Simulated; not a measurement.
**SiC (Moissanite): a point defect seen from the nuclei (Y on a C site)**

Wanted: the field gradients around Y on a C site in SiC (Moissanite), cell charge -1, before and after the neighbours move. The cell is a supercell built from a COD entry. Planned: a single point, then a relaxation, then a check of ecutwfc.

Program: an electronic-structure code. Level of theory: DFT, PBE, plane-wave PAW, default files, scalar-relativistic, as far as a step names no other. These are calculated values, not measurements.

### 1 Starting point

The structure is trigonal, space group P3m1 (No. 156). Conventional cell: a = 6.152 Å, b = 6.152 Å, c = 10.096 Å, α = 90.00°, β = 90.00°, γ = 120.00°. Si (site symmetry 3m) is surrounded by 3 C at 1.87 Å and 1 Y at 1.94 Å. Si (site symmetry 3m) is surrounded by 4 C at 1.87 to 1.94 Å. Around Si (site symmetry m) lie 4 C at 1.87 to 1.94 Å. Si (site symmetry m) is surrounded by 3 C at 1.87 to 1.94 Å and 1 Y at 1.87 Å. Only part of the 16 independent sites is listed.

Structure file:

```cif
data_structure
_symmetry_space_group_name_H-M 'P 1'
_symmetry_Int_Tables_number 1
_cell_length_a 6.1520
_cell_length_b 6.1520
_cell_length_c 10.0960
_cell_angle_alpha 90.000
_cell_angle_beta 90.000
_cell_angle_gamma 120.000
_cell_volume 330.91
loop_
_atom_site_label
_atom_site_type_symbol
_atom_site_fract_x
_atom_site_fract_y
_atom_site_fract_z
_atom_site_occupancy
Si1 Si 0.16667 0.33333 0.00000 1
Si2 Si 0.16667 0.33333 0.50000 1
Si3 Si 0.16667 0.83333 0.00000 1
Si4 Si 0.16667 0.83333 0.50000 1
Si5 Si 0.66667 0.33333 0.00000 1
Si6 Si 0.66667 0.33333 0.50000 1
Si7 Si 0.66667 0.83333 0.00000 1
Si8 Si 0.66667 0.83333 0.50000 1
Si9 Si 0.33333 0.16667 0.25000 1
Si10 Si 0.33333 0.16667 0.75000 1
Si11 Si 0.33333 0.66667 0.25000 1
Si12 Si 0.33333 0.66667 0.75000 1
Si13 Si 0.83333 0.16667 0.25000 1
Si14 Si 0.83333 0.16667 0.75000 1
Si15 Si 0.83333 0.66667 0.25000 1
Si16 Si 0.83333 0.66667 0.75000 1
Y1 Y 0.16667 0.33333 0.19250 1
C1 C 0.16667 0.33333 0.69250 1
C2 C 0.16667 0.83333 0.19250 1
C3 C 0.16667 0.83333 0.69250 1
C4 C 0.66667 0.33333 0.19250 1
C5 C 0.66667 0.33333 0.69250 1
C6 C 0.66667 0.83333 0.19250 1
C7 C 0.66667 0.83333 0.69250 1
C8 C 0.33333 0.16667 0.44250 1
C9 C 0.33333 0.16667 0.94250 1
C10 C 0.33333 0.66667 0.44250 1
C11 C 0.33333 0.66667 0.94250 1
C12 C 0.83333 0.16667 0.44250 1
C13 C 0.83333 0.16667 0.94250 1
C14 C 0.83333 0.66667 0.44250 1
C15 C 0.83333 0.66667 0.94250 1
```

Atom 17 of the input is the impurity.

### 2 First run, atoms as given

input.yaml

```yaml
crystal:
  lattice:
    - [6.152, 0.0, 0.0]
    - [-3.076, 5.327788284, 0.0]
    - [0.0, 0.0, 10.096]
  atoms:
    - { symbol: Si, position: [0.1666666666, 0.3333333334, 0.0] }
    - { symbol: Si, position: [0.1666666666, 0.3333333334, 0.5] }
    - { symbol: Si, position: [0.1666666666, 0.8333333334, 0.0] }
    - { symbol: Si, position: [0.1666666666, 0.8333333334, 0.5] }
    - { symbol: Si, position: [0.6666666666, 0.3333333334, 0.0] }
    - { symbol: Si, position: [0.6666666666, 0.3333333334, 0.5] }
    - { symbol: Si, position: [0.6666666666, 0.8333333334, 0.0] }
    - { symbol: Si, position: [0.6666666666, 0.8333333334, 0.5] }
    - { symbol: Si, position: [0.3333333334, 0.1666666666, 0.25] }
    - { symbol: Si, position: [0.3333333334, 0.1666666666, 0.75] }
    - { symbol: Si, position: [0.3333333334, 0.6666666666, 0.25] }
    - { symbol: Si, position: [0.3333333334, 0.6666666666, 0.75] }
    - { symbol: Si, position: [0.8333333334, 0.1666666666, 0.25] }
    - { symbol: Si, position: [0.8333333334, 0.1666666666, 0.75] }
    - { symbol: Si, position: [0.8333333334, 0.6666666666, 0.25] }
    - { symbol: Si, position: [0.8333333334, 0.6666666666, 0.75] }
    - { symbol: "Y", position: [0.1666666666, 0.3333333334, 0.1925] }
    - { symbol: C, position: [0.1666666666, 0.3333333334, 0.6925] }
    - { symbol: C, position: [0.1666666666, 0.8333333334, 0.1925] }
    - { symbol: C, position: [0.1666666666, 0.8333333334, 0.6925] }
    - { symbol: C, position: [0.6666666666, 0.3333333334, 0.1925] }
    - { symbol: C, position: [0.6666666666, 0.3333333334, 0.6925] }
    - { symbol: C, position: [0.6666666666, 0.8333333334, 0.1925] }
    - { symbol: C, position: [0.6666666666, 0.8333333334, 0.6925] }
    - { symbol: C, position: [0.3333333334, 0.1666666666, 0.4425] }
    - { symbol: C, position: [0.3333333334, 0.1666666666, 0.9425] }
    - { symbol: C, position: [0.3333333334, 0.6666666666, 0.4425] }
    - { symbol: C, position: [0.3333333334, 0.6666666666, 0.9425] }
    - { symbol: C, position: [0.8333333334, 0.1666666666, 0.4425] }
    - { symbol: C, position: [0.8333333334, 0.1666666666, 0.9425] }
    - { symbol: C, position: [0.8333333334, 0.6666666666, 0.4425] }
    - { symbol: C, position: [0.8333333334, 0.6666666666, 0.9425] }
total_charge: -1
kpoints:
  mp_grid: { grid: [4, 4, 2] }
scf:
  occupations: { method: fermi_dirac, width: 0.01 }
hamiltonian:
  xc: pbe
  pseudopotentials: { kind: paw }
output:
  forces: true
  stress: true
  populations: true
  efg: { contact_densities: true }
  write_density: true
  write_potential: true
  elf: true
  volumetric_format: npy
```

Launch:

```bash
$ dft run input.yaml --threads 1 --pin off --max-ram 3072MiB --backend cpu --events-out ev --progress --plain --runs-dir out
```

Standard output:

```text
Warning: RAYON_NUM_THREADS=1 ignored (pool sized by the plan → 1); use --threads N
Y: output.efg is read without spin–orbit coupling, which moves field gradients at and beside such atoms by some per cent and up to a factor of two; PAW files take it under magnetization.noncollinear and magnetization.spin_orbit
Engine: dft, aarch64-unknown-linux-gnu
Pseudopotentials: kind: paw
Pseudopotential: Si, paw, valence charge 4, recommended cutoff 420 eV (normal), Si.paw
Pseudopotential: Y, paw, valence charge 11, recommended cutoff 420 eV (normal), Y.paw
Pseudopotential: C, paw, valence charge 4, recommended cutoff 420 eV (normal), C.paw
Functional definition: PBE
  parameter kappa = 0.804
  parameter beta = 0.06672455060314922
  exchange = pbe_x(kappa = kappa, mu = beta*pi^2/3)
  correlation = pbe_c(beta = beta)
Crystal: 32 atoms, lattice volume = 330.912 Å³
Basis set: ecut = 420 eV, 6459 PW (Γ), exchange–correlation on 90×90×144 points (8 copies of the dense FFT grid, shifted against one another)
Bands: 100, of which v1, the nominal top of the filled ones, is band 68 counted from 1 (67 counted from 0)
Symmetry: 6 space group operations
Space group: P3m1 (ITA 156), of the structure as read, at distance tolerance 6.9e-5 Å
k-points: 8 of 32 (time reversal used)
Non-local potential: Si, projectors of the file, l = 0: 2, l = 1: 2, l = 2: 2
Non-local potential: Y, projectors of the file, l = 0: 3, l = 1: 2, l = 2: 2, l = 3: 1
Non-local potential: C, projectors of the file, l = 0: 2, l = 1: 2, l = 2: 1
PAW form: soft (Blöchl's): semilocal exchange-correlation on the pseudo side does not see the compensation charge
PAW one-centre angular grid: Si, 110 points (default); XC on 64 Gauss nodes
PAW one-centre angular grid: Y, 590 points (default); XC on 64 Gauss nodes
PAW one-centre angular grid: C, 110 points (default); XC on 64 Gauss nodes
Initial density: superposition of atomic densities (neutral atoms scaled as one to the charged cell's electrons: chi_scale 0, normalization atom), corrected by the library's trained network
Initial wavefunctions: pseudopotential atomic-orbital guess
Functional: x = pbe(κ = 0.804, μ = 0.2195149727645171), c = pbe(β = 0.06672455060314922)
SCF iter   1: F=—  HF=-17751.600949 eV  |F-HF|=—  |Δ(HF+E_count)|=         —  Δρ=1.62e-2  dr2=2.28e0  ethr=1.77e-3  ⟨swp⟩=6.0  Hψ=3707  notcnv=0  defer=85
preconditioner: auto → Resta (q_TF=auto, 2.352 Å⁻¹)  ε∞=4.9  [insulator: Δε(μ)=0.033 eV  Ē_g=12.026 eV  σ=0.010 eV  W_gap=0.65  n_scr=66 (ndim 8)  ℏωp=23.6 eV  f_vac=0.000  D(μ)=11.82/eV (n_scr^D=98)  ε∞_Penn≈4.9]
SCF iter   2: F=—  HF=-17751.249969 eV  |F-HF|=—  |Δ(HF+E_count)|=   3.51e-1  Δρ=7.08e-3  dr2=4.93e-1  ethr=1.67e-3  ⟨swp⟩=1.5  Hψ=933  notcnv=0  defer=147
SCF iter   3: F=—  HF=-17751.187240 eV  |F-HF|=—  |Δ(HF+E_count)|=   6.27e-2  Δρ=4.74e-3  dr2=1.04e-1  ethr=3.63e-4  ⟨swp⟩=2.6  Hψ=889  notcnv=0  defer=198
SCF iter   4: F=—  HF=-17751.198860 eV  |F-HF|=—  |Δ(HF+E_count)|=   1.16e-2  Δρ=5.22e-3  dr2=1.90e-1  ethr=7.64e-5  ⟨swp⟩=2.6  Hψ=1458  notcnv=0  defer=195
SCF iter   5: F=—  HF=-17751.183663 eV  |F-HF|=—  |Δ(HF+E_count)|=   1.52e-2  Δρ=3.37e-3  dr2=8.45e-2  ethr=7.64e-5  ⟨swp⟩=1.1  Hψ=685  notcnv=0  defer=195
SCF iter   6: F=—  HF=-17751.175359 eV  |F-HF|=—  |Δ(HF+E_count)|=   8.30e-3  Δρ=1.04e-3  dr2=8.63e-3  ethr=6.22e-5  ⟨swp⟩=1.5  Hψ=612  notcnv=0  defer=195
SCF iter   7: F=—  HF=-17751.174648 eV  |F-HF|=—  |Δ(HF+E_count)|=   7.11e-4  Δρ=2.05e-4  dr2=3.11e-4  ethr=6.35e-6  ⟨swp⟩=2.0  Hψ=645  notcnv=0  defer=195
SCF iter   8: F=—  HF=-17751.174636 eV  |F-HF|=—  |Δ(HF+E_count)|=   1.14e-5  Δρ=1.83e-5  dr2=7.59e-7  ethr=2.29e-7  ⟨swp⟩=2.0  Hψ=749  notcnv=0  defer=195
SCF iter   9: F=—  HF=-17751.174783 eV  |F-HF|=—  |Δ(HF+E_count)|=   1.47e-4  Δρ=9.39e-6  dr2=4.10e-7  ethr=7.35e-11  ⟨swp⟩=18.8  Hψ=7265  notcnv=0
SCF iter  10: F=—  HF=-17751.174783 eV  |F-HF|=—  |Δ(HF+E_count)|=   2.32e-8  Δρ=5.20e-6  dr2=2.00e-7  ethr=3.01e-10  ⟨swp⟩=2.0  Hψ=1128  notcnv=0
SCF iter  11: F=-17751.174783 eV  HF=-17751.174783 eV  |F-HF|=2.18e-8  |Δ(HF+E_count)|=   1.59e-8  Δρ=1.92e-6  dr2=2.63e-8  ethr=7.35e-11  ⟨swp⟩=7.1  Hψ=3880  notcnv=0
SCF 1 converged in 11 iterations: F = -17751.174783 eV  dr2 = 2.63e-8
SCF converged after 11 iterations
Free energy (F): -17751.174783 eV
Harris-Foulkes:  -17751.174783 eV  (|F-HF|=2.18e-8)
Internal energy: -17751.169509 eV  (E = F + TS)
E sigma→0 (E₀):  -17751.172146 eV
Entropy (-TS):   -0.005274 eV (-0.165 meV/atom)
Fermi energy:    11.960525 eV
--- Per-component energies (eV) ---
  E_band       = 464.181121
  E_kinetic    = 2467.022896
  E_local      = -2358.020293  (includes V_loc(G=0)·N_el)
  E_nonlocal   = 879.989237
  E_hartree    = 801.470930
  E_xc         = -1842.676840
  E_vxc        = -1928.100500  (∫ρ·V_xc dr)
  E_paw        = -12525.069097  (= ΣΔE_a)
  E_vpaw       = -199.651190  (= ΣTr[D̂ρ^β])
  E_aug_tail   = 0.000214  (compensation charges beyond the density's cutoff)
  E_ewald      = -5173.886556
  E_smearing   = -0.005274  (= −TS)
  E_closure    = 0.000000  (closes the sum)
  E_deformation_potential = -19.314522  (in the stress; not in F)
  Σ components = -17751.174783   (vs F -17751.174783, Δ=0.00e0)
--- Forces (eV/Å), atoms counted from 1 ---
  atom   1  Si    -0.00000000    -0.00000000   -11.42065079
  atom   2  Si    -0.00000000    -0.00000000     0.18335694
  atom   3  Si     0.01331206     0.00768572     1.21097259
  atom   4  Si     0.21313389     0.12305291     0.55395508
  atom   5  Si     0.00000000    -0.01537144     1.21097259
  atom   6  Si    -0.00000000    -0.24610582     0.55395508
  atom   7  Si    -0.01331206     0.00768572     1.21097259
  atom   8  Si    -0.21313389     0.12305291     0.55395508
  atom   9  Si    12.24829083    -7.07155401     5.42029950
  atom  10  Si     0.08407224    -0.04853913     0.86730913
  atom  11  Si     0.00000000    14.14310802     5.42029950
  atom  12  Si     0.00000000     0.09707826     0.86730913
  atom  13  Si   -12.24829083    -7.07155401     5.42029950
  atom  14  Si    -0.08407224    -0.04853913     0.86730913
  atom  15  Si     0.00000000     0.00000000     0.68921078
  atom  16  Si     0.00000000     0.00000000     0.89857920
  atom  17  Y      0.00000000     0.00000000    -2.02787179
  atom  18  C      0.00000000    -0.00000000    -0.84984825
  atom  19  C     -0.31088190    -0.17948775    -1.20541813
  atom  20  C     -0.22154015    -0.12790627    -0.80706566
  atom  21  C     -0.00000000     0.35897550    -1.20541813
  atom  22  C      0.00000000     0.25581253    -0.80706566
  atom  23  C      0.31088190    -0.17948775    -1.20541813
  atom  24  C      0.22154015    -0.12790627    -0.80706566
  atom  25  C      0.22454838    -0.12964307    -0.15654495
  atom  26  C      0.44171473    -0.25502412    -1.16489834
  atom  27  C     -0.00000000     0.25928613    -0.15654495
  atom  28  C      0.00000000     0.51004824    -1.16489834
  atom  29  C     -0.22454838    -0.12964307    -0.15654495
  atom  30  C     -0.44171473    -0.25502412    -1.16489834
  atom  31  C      0.00000000     0.00000000    -0.75930104
  atom  32  C     -0.00000000     0.00000000    -0.86913233
  max |Σ_I F_I| component: 1.70e-4 eV/Å
--- Stress (GPa, compression-positive) ---
       24.125157       0.000000       0.000000
        0.000000      24.125157      -0.000000
        0.000000      -0.000000      15.988471
  P = ⅓ Tr σ = 21.4129 GPa (214.129 kbar)
--- PAW observables at the nuclei: V_zz in 10²¹ V/m², potentials from the cell's mean, atoms counted from 1 ---
  atom   1  Si V_zz =    +1.469784   η = 0.0000   by run symmetry: allowed
            electrostatic potential = -1364.191955 V   contact ρ = 12812.297389 e/Å³
  atom   2  Si V_zz =    +1.777468   η = 0.0000   by run symmetry: allowed
            electrostatic potential = -1362.836200 V   contact ρ = 12807.108476 e/Å³
  atom   3  Si V_zz =    +1.423254   η = 0.1725   by run symmetry: allowed
            electrostatic potential = -1362.949216 V   contact ρ = 12807.464533 e/Å³
  atom   4  Si V_zz =    +1.819399   η = 0.2864   by run symmetry: allowed
            electrostatic potential = -1362.884211 V   contact ρ = 12807.283728 e/Å³
  atom   5  Si V_zz =    +1.423254   η = 0.1725   by run symmetry: allowed
            electrostatic potential = -1362.949216 V   contact ρ = 12807.464533 e/Å³
  atom   6  Si V_zz =    +1.819399   η = 0.2864   by run symmetry: allowed
            electrostatic potential = -1362.884211 V   contact ρ = 12807.283729 e/Å³
  atom   7  Si V_zz =    +1.423254   η = 0.1725   by run symmetry: allowed
            electrostatic potential = -1362.949216 V   contact ρ = 12807.464533 e/Å³
  atom   8  Si V_zz =    +1.819399   η = 0.2864   by run symmetry: allowed
            electrostatic potential = -1362.884211 V   contact ρ = 12807.283728 e/Å³
  atom   9  Si V_zz =    -2.730169   η = 0.8794   by run symmetry: allowed
            electrostatic potential = -1364.281263 V   contact ρ = 12813.708988 e/Å³
  atom  10  Si V_zz =    +1.609997   η = 0.0340   by run symmetry: allowed
            electrostatic potential = -1362.771842 V   contact ρ = 12807.378100 e/Å³
  atom  11  Si V_zz =    -2.730169   η = 0.8794   by run symmetry: allowed
            electrostatic potential = -1364.281263 V   contact ρ = 12813.708988 e/Å³
  atom  12  Si V_zz =    +1.609997   η = 0.0340   by run symmetry: allowed
            electrostatic potential = -1362.771842 V   contact ρ = 12807.378100 e/Å³
  atom  13  Si V_zz =    -2.730169   η = 0.8794   by run symmetry: allowed
            electrostatic potential = -1364.281263 V   contact ρ = 12813.708988 e/Å³
  atom  14  Si V_zz =    +1.609997   η = 0.0340   by run symmetry: allowed
            electrostatic potential = -1362.771842 V   contact ρ = 12807.378100 e/Å³
  atom  15  Si V_zz =    +1.597341   η = 0.0000   by run symmetry: allowed
            electrostatic potential = -1363.078465 V   contact ρ = 12807.775415 e/Å³
  atom  16  Si V_zz =    +1.561859   η = 0.0000   by run symmetry: allowed
            electrostatic potential = -1362.804033 V   contact ρ = 12807.190228 e/Å³
  atom  17  Y  V_zz =    -0.697220   η = 0.0000   by run symmetry: allowed
            electrostatic potential = -5720.573146 V   contact ρ = 443882.697601 e/Å³
  atom  18  C  V_zz =    +0.043164   η = 0.0000   by run symmetry: allowed
            electrostatic potential = -419.366846 V   contact ρ = 866.969720 e/Å³
  atom  19  C  V_zz =    +1.228639   η = 0.4098   by run symmetry: allowed
            electrostatic potential = -419.619396 V   contact ρ = 868.028794 e/Å³
  atom  20  C  V_zz =    -0.129124   η = 0.9584   by run symmetry: allowed
            electrostatic potential = -419.349866 V   contact ρ = 867.038635 e/Å³
  atom  21  C  V_zz =    +1.228639   η = 0.4098   by run symmetry: allowed
            electrostatic potential = -419.619396 V   contact ρ = 868.028794 e/Å³
  atom  22  C  V_zz =    -0.129124   η = 0.9584   by run symmetry: allowed
            electrostatic potential = -419.349866 V   contact ρ = 867.038635 e/Å³
  atom  23  C  V_zz =    +1.228639   η = 0.4098   by run symmetry: allowed
            electrostatic potential = -419.619396 V   contact ρ = 868.028794 e/Å³
  atom  24  C  V_zz =    -0.129124   η = 0.9584   by run symmetry: allowed
            electrostatic potential = -419.349866 V   contact ρ = 867.038635 e/Å³
  atom  25  C  V_zz =    +0.713321   η = 0.0462   by run symmetry: allowed
            electrostatic potential = -419.407848 V   contact ρ = 867.418016 e/Å³
  atom  26  C  V_zz =    +0.775097   η = 0.1369   by run symmetry: allowed
            electrostatic potential = -419.477417 V   contact ρ = 867.404628 e/Å³
  atom  27  C  V_zz =    +0.713321   η = 0.0462   by run symmetry: allowed
            electrostatic potential = -419.407848 V   contact ρ = 867.418016 e/Å³
  atom  28  C  V_zz =    +0.775097   η = 0.1369   by run symmetry: allowed
            electrostatic potential = -419.477417 V   contact ρ = 867.404628 e/Å³
  atom  29  C  V_zz =    +0.713321   η = 0.0462   by run symmetry: allowed
            electrostatic potential = -419.407848 V   contact ρ = 867.418016 e/Å³
  atom  30  C  V_zz =    +0.775097   η = 0.1369   by run symmetry: allowed
            electrostatic potential = -419.477417 V   contact ρ = 867.404628 e/Å³
  atom  31  C  V_zz =    +0.160524   η = 0.0000   by run symmetry: allowed
            electrostatic potential = -419.467045 V   contact ρ = 866.961101 e/Å³
  atom  32  C  V_zz =    +0.258625   η = 0.0000   by run symmetry: allowed
            electrostatic potential = -419.443382 V   contact ρ = 866.950035 e/Å³
--- Band table (eV; the first three rows and the last of 8) ---
[... 4 lines left out ...]
--- Löwdin populations: 32 sites ---
  site symbol       q [e]
     0     Si      2.8575
     1     Si      2.9354
     2     Si      2.9278
     3     Si      2.9539
     4     Si      2.9278
     5     Si      2.9539
     6     Si      2.9278
     7     Si      2.9539
     8     Si      2.8594
     9     Si      2.9448
    10     Si      2.8594
    11     Si      2.9448
    12     Si      2.8594
    13     Si      2.9448
    14     Si      2.9208
    15     Si      2.9511
    16      Y     12.8542
    17      C      5.0211
    18      C      4.9615
    19      C      5.0134
    20      C      4.9615
    21      C      5.0134
    22      C      4.9615
    23      C      5.0134
    24      C      4.9714
    25      C      4.9906
    26      C      4.9714
    27      C      4.9906
    28      C      4.9714
    29      C      4.9906
    30      C      5.0176
    31      C      5.0106
  spilling = 0.011493 (of n_electrons = 136.000000)
```

Run time: 41 s. Hardware: 1 thread of Arm Neoverse V2, shared host; peak memory 0.65 GiB.

State: no gap over 0.1 eV on the mesh, largest force 15.146 eV/Å, pressure 21.4 GPa.

The printed gradients, by site: 12 of 16, those nearest the defect, the farthest of each element and the two largest gradients.

```
site       atoms  distance from the defect (Å)  V_zz (10²¹ V/m²)     η  C_Q (MHz)
   Y          17                          0.00             -0.70  0.00          –
 Si9   9, 11, 13                          1.87             -2.73  0.88          –
 Si1           1                          1.94              1.47  0.00          –
 C19  19, 21, 23                          3.08              1.23  0.41          –
 C25  25, 27, 29                          3.09              0.71  0.05          –
 C26  26, 28, 30                          3.09              0.78  0.14          –
 Si2           2                          3.10              1.78  0.00          –
Si15          15                          3.60              1.60  0.00          –
 Si3     3, 5, 7                          3.64              1.42  0.17          –
 Si4     4, 6, 8                          4.37              1.82  0.29          –
Si16          16                          5.71              1.56  0.00          –
 C20  20, 22, 24                          5.91             -0.13  0.96          –
```

Conventions: |V_zz| ≥ |V_yy| ≥ |V_xx|, η = (V_xx − V_yy)/V_zz, C_Q = eQV_zz/h. Q values from Pyykkö, Mol. Phys. 116, 1328 (2018). A dash under C_Q marks elements without a common quadrupolar isotope.

Direction of the V_zz axis (Cartesian unit vector):

```
site  atom      x      y     z
 Si1     1   0.00   0.00  1.00
 Si2     2   0.00   0.00  1.00
 Si3     3  -0.02  -0.01  1.00
 Si4     4  -0.04  -0.02  1.00
 Si9     9   0.50   0.87  0.00
Si10    10  -0.09   0.05  0.99
Si15    15   0.00   0.00  1.00
Si16    16   0.00   0.00  1.00
   Y    17   0.00   0.00  1.00
 C18    18   0.00   0.00  1.00
```

Density in a lattice plane of the grid's cell (edges 6.15 and 10.10 Å, at 0.333 of the third edge), which holds Si and Y and C.

Ten even steps from ' ' (0.08 e/Å³) to '@' (3.58 e/Å³):
```
....    ..........    ......
                            
                            
                            
....::::..    ....::::..    
..--====::    ..--====::    
  ::==--..      ::==--..    
  ..::..        ..::..      
                            
..      ..    ..      ..    
....    ..........    ......
                            
                            
    ....                    
..==##**::..  ....::::..  ..
::##@@@@++..  ..--====::....
..++@@%%--      ::==--..    
  ..----..      ..::..      
  ........                  
..      ..    ..      ..    
```
Columns run along the first of these edges and rows up along the second, over one cell in 14 and 20 even steps from the bottom left corner. Atoms in the plane (fractional): Si at (0.17, 0.00), Si at (0.17, 0.50), Si at (0.67, 0.00), Si at (0.67, 0.50), Y at (0.17, 0.19), C at (0.17, 0.69), C at (0.67, 0.19), C at (0.67, 0.69).

ELF in the same plane.

Ten even steps from '0' (0.07) to '9' (0.92):
```
76127778612777
54224555422456
20001342000134
33333223333322
78778637867863
88038638803863
57677315767731
27996102799610
33443223344322
84216767421676
86127778612787
43224455312455
21111331000023
42432442343234
46885556877765
58567457703865
37776224767632
14663102799510
45445312354322
73325667431676
```
Columns run along the first of these edges and rows up along the second, over one cell in 14 and 20 even steps from the bottom left corner. Atoms in the plane (fractional): Si at (0.17, 0.00), Si at (0.17, 0.50), Si at (0.67, 0.00), Si at (0.67, 0.50), Y at (0.17, 0.19), C at (0.17, 0.69), C at (0.67, 0.19), C at (0.67, 0.69).

Both are smooth fields of the valence electrons: close to the nuclei they are not physical.

The highest ELF values outside the cores: 0.94 on the C–Si line, 0.8 Å from C; 0.93 on the Si–C line, 0.9 Å from Si; 0.61 beside Si, off the lines to its neighbours, 0.9 Å from Si.

[end of part 1 of 3]
